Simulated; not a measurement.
**YbBi2ClO4 (P4/mmm): relaxation of cell and ions**

What cell does YbBi2ClO4 (P4/mmm) relax to? Aim: a relaxation of cell and ions, for YbBi2ClO4 (P4/mmm), run from a script.

All numbers are computed with an electronic-structure code through its Python package. Level of theory: DFT PBEsol, plane waves, PAW.

### Step 1. The structure

The structure is tetragonal, space group P4/mmm (No. 123). Conventional cell: a = 3.827 Å, b = 3.827 Å, c = 8.856 Å, α = 90.00°, β = 90.00°, γ = 90.00°. Around Yb (site symmetry 4/mmm) lie 8 O at 2.34 Å. Around Bi (site symmetry 4mm) lie 4 O at 2.22 Å and 4 Cl at 3.33 Å. Cl (site symmetry 4/mmm) is surrounded by 8 Bi at 3.33 Å. Around O (site symmetry 2mm) lie 2 Bi at 2.22 Å and 2 Yb at 2.34 Å.

ybbi2clo4.cif, read by the script:

```cif
data_YbBi2ClO4
_cell_length_a 3.827100
_cell_length_b 3.827100
_cell_length_c 8.856000
_cell_angle_alpha 90.00000
_cell_angle_beta 90.00000
_cell_angle_gamma 90.00000
_symmetry_space_group_name_H-M 'P 1'
_symmetry_Int_Tables_number 1
loop_
_symmetry_equiv_pos_as_xyz
'x, y, z'
loop_
_atom_site_label
_atom_site_type_symbol
_atom_site_fract_x
_atom_site_fract_y
_atom_site_fract_z
Yb1 Yb    0.000000    0.000000    0.000000
Bi2 Bi    0.500000    0.500000    0.719400
Bi3 Bi    0.500000    0.500000    0.280600
Cl4 Cl    0.000000    0.000000    0.500000
O5 O    0.500000    0.000000    0.847000
O6 O    0.000000    0.500000    0.847000
O7 O    0.500000    0.000000    0.153000
O8 O    0.000000    0.500000    0.153000
```

### Step 2. The script

vcrelax_ybbi2clo4.py

```python
import json

import dft as az
from ase import Atoms
from ase.data import atomic_numbers
from ase.io import read
from ase.io import write
from ase.neighborlist import neighbor_list
import numpy as np
import spglib

def edges_and_angles(cell):
    cell = np.asarray(cell)
    a, b, c = np.linalg.norm(cell, axis=1)
    cosines = cell[1] @ cell[2] / (b * c), cell[0] @ cell[2] / (a * c), cell[0] @ cell[1] / (a * b)
    return (a, b, c, *np.degrees(np.arccos(cosines)))

atoms = read('ybbi2clo4.cif')
cell = az.Crystal.from_ase(atoms)

setup = (
    cell.calculation()
    .functional('pbesol')
    .basis(470)
    .kpoints(7, 7, 3, center='gamma')
    .occupations('Fermi-Dirac', width=0.1)
    .relax(cell=True)
)
done = setup.run(threads=1, pin='off', events_out='events.ndjson')
with open('events.ndjson') as stream:
    events = [json.loads(line) for line in stream]
steps = [e['data'] for e in events if e['event'] == 'relax_step']
rep = done.report
print('step   energy (eV)     max comp. (eV/A)   P (GPa)  SCF')
for s in steps:
    print(f'{s["step"]:4d} {s["lagrangian_ev"]:15.5f} {s["allowed_force_max_ev_ang"]:12.4f} {s["pressure_gpa"]:10.3f} {s["n_scf"]:5d}')

first, last = steps[0], steps[-1]
symbols = [site.symbol for site in done.lattice.sites]
print(f'energy gained {first["lagrangian_ev"] - last["lagrangian_ev"]:.4f} eV in {len(steps) - 1} steps')
for label, vectors in (('before', first['cell_ang']), ('after', done.lattice.cell_ang)):
    print(label, 'a b c (A) {:.4f} {:.4f} {:.4f}  angles {:.2f} {:.2f} {:.2f}'.format(*edges_and_angles(vectors)), f' V = {abs(np.linalg.det(vectors)):.3f} A^3')
print('final stress xx yy zz (GPa, compression positive):', np.round(np.diag(rep['stress_gpa']), 3) + 0.0)

final = Atoms(symbols, positions=last['positions_ang'], cell=done.lattice.cell_ang, pbc=True)
i, j, d = neighbor_list('ijd', final, 4.5)
print('neighbours within 1.2 times the shortest distance of each atom (A)')
for atom in range(len(final)):
    near = [m for m in np.argsort(d) if i[m] == atom]
    shell = [m for m in near if d[m] < 1.2 * d[near[0]]]
    print(f'{symbols[atom]}{atom} ({len(shell)}):', ', '.join(f'{symbols[j[m]]} {d[m]:.3f}' for m in shell))

relaxed = Atoms(symbols, positions=[site.position_ang for site in done.lattice.sites], cell=done.lattice.cell_ang, pbc=True)
write('relaxed.vasp', relaxed, format='vasp')

fractions = [site.position_frac for site in done.lattice.sites]
numbers = [atomic_numbers[s] for s in symbols]
for tolerance in (1e-3, 1e-2, 1e-1):
    print(f'space group at {tolerance} A:', spglib.get_spacegroup((done.lattice.cell_ang, fractions, numbers), symprec=tolerance))

print('atom   start x y z (A)              end x y z (A)')
for symbol, a, b in zip(symbols, first['positions_ang'], last['positions_ang']):
    print(f'{symbol:3s}', ' '.join(f'{v:8.4f}' for v in a), '  ', ' '.join(f'{v:8.4f}' for v in b))

n_atoms = len(rep['lattice']['sites'])
print('F =', round(rep['free_energy_ev'], 4), 'eV for', n_atoms, 'atoms')
print('E(sigma -> 0) =', round(rep['energy_sigma0_ev'], 4), 'eV, TS =', round(rep['entropy_ts_ev'], 5), 'eV')
print('closed by', rep['closed_by'], 'after', rep['n_iterations'], 'iterations')
```

### Step 3. The input behind the calls

The package turns the script's settings into the engine's input:

```yaml
crystal:
  lattice:
    - [3.8271, 0.0, 0.0]
    - [0.0, 3.8271, 0.0]
    - [0.0, 0.0, 8.856]
  atoms:
    - { symbol: Yb, position: [0.0, 0.0, 0.0] }
    - { symbol: Bi, position: [0.5, 0.5, 0.7194000000000002] }
    - { symbol: Bi, position: [0.5, 0.5, 0.2806] }
    - { symbol: Cl, position: [0.0, 0.0, 0.5] }
    - { symbol: O, position: [0.5, 0.0, 0.847] }
    - { symbol: O, position: [0.0, 0.5, 0.847] }
    - { symbol: O, position: [0.5, 0.0, 0.153] }
    - { symbol: O, position: [0.0, 0.5, 0.153] }
basis:
  ecutwfc: 470.0
kpoints:
  mp_grid:
    grid: [7, 7, 3]
    shift: [0.0, 0.0, 0.0]
hamiltonian:
  xc: pbesol
scf:
  occupations:
    method: fermi_dirac
    width: 0.1
relax:
  cell: {}
```

### Step 4. Launch

Run with:

```bash
python vcrelax_ybbi2clo4.py
```

Without the output at hand: what should come out? Wanted: free energy; moves of the relaxation; energy gained; last largest force component; relaxed conventional cell; space group at the end.

**Answer**, as computed:

```
                                         quantity                                                                      value
                                      free energy                                        -41469.6558 eV (-5183.7070 eV/atom)
                          moves of the relaxation                                                                          2
energy gained (ahead of the last change of basis)                                                               0.1 meV/atom
                     last largest force component                                                                0.0094 eV/Å
                        relaxed conventional cell  a = 3.827 Å, b = 3.827 Å, c = 8.842 Å, α = 90.00°, β = 90.00°, γ = 90.00°
                           space group at the end                                                                     P4/mmm
```

**Reading.** Measured lattice constant a of YbBi2ClO4: 3.8196 Å (30 K; powder; “Quantum magnetism in the frustrated square lattice oxyhalides YbBi2IO4 and YbBi2ClO4”, 2024, arxiv:2401.05283). This calculation gives 3.827 Å (+0.2 %). A measured lattice constant c of YbBi2ClO4 is 8.8169 Å (30 K; powder; “Quantum magnetism in the frustrated square lattice oxyhalides YbBi2IO4 and YbBi2ClO4”, 2024, arxiv:2401.05283); the calculated 8.842 Å misses it by +0.3 %. That is the cell relaxed with PBEsol, without thermal expansion or zero-point motion. The volume shrank by 0.2 % over 2 moves, and the space group stayed P4/mmm. Notes:
- Semilocal functionals put the nearly full 4f shell of Yb too close to the Fermi level.
- The mesh is modest for a metal, so energies can be off by several to tens of meV an atom and pressures by half a GPa or more; differences at equal mesh fare better.
- Energies along a relaxation are free energies. Rows at an unchanged volume are solved on a plane-wave basis chosen afresh for that cell, so the energy jumps there and such rows are no steps of the walk.
- Spin-orbit coupling, which matters for elements this heavy, is left out.

**Sources of the measured values.**

“Quantum magnetism in the frustrated square lattice oxyhalides YbBi2IO4 and YbBi2ClO4”, 2024, arxiv:2401.05283 reports, for a powder of YbBi2ClO4 at 30 K: lattice constant a 3.8196 ± 0.0001 Å; lattice constant c 8.8169 ± 0.0001 Å.

Cost: of two timed runs behind this (inputs of 8 atoms), the shorter took 23 s of wall time and the longer 24 s, on one thread of Intel Xeon 6975P-C (Granite Rapids). The hosts were shared with other jobs. The program was a development build.
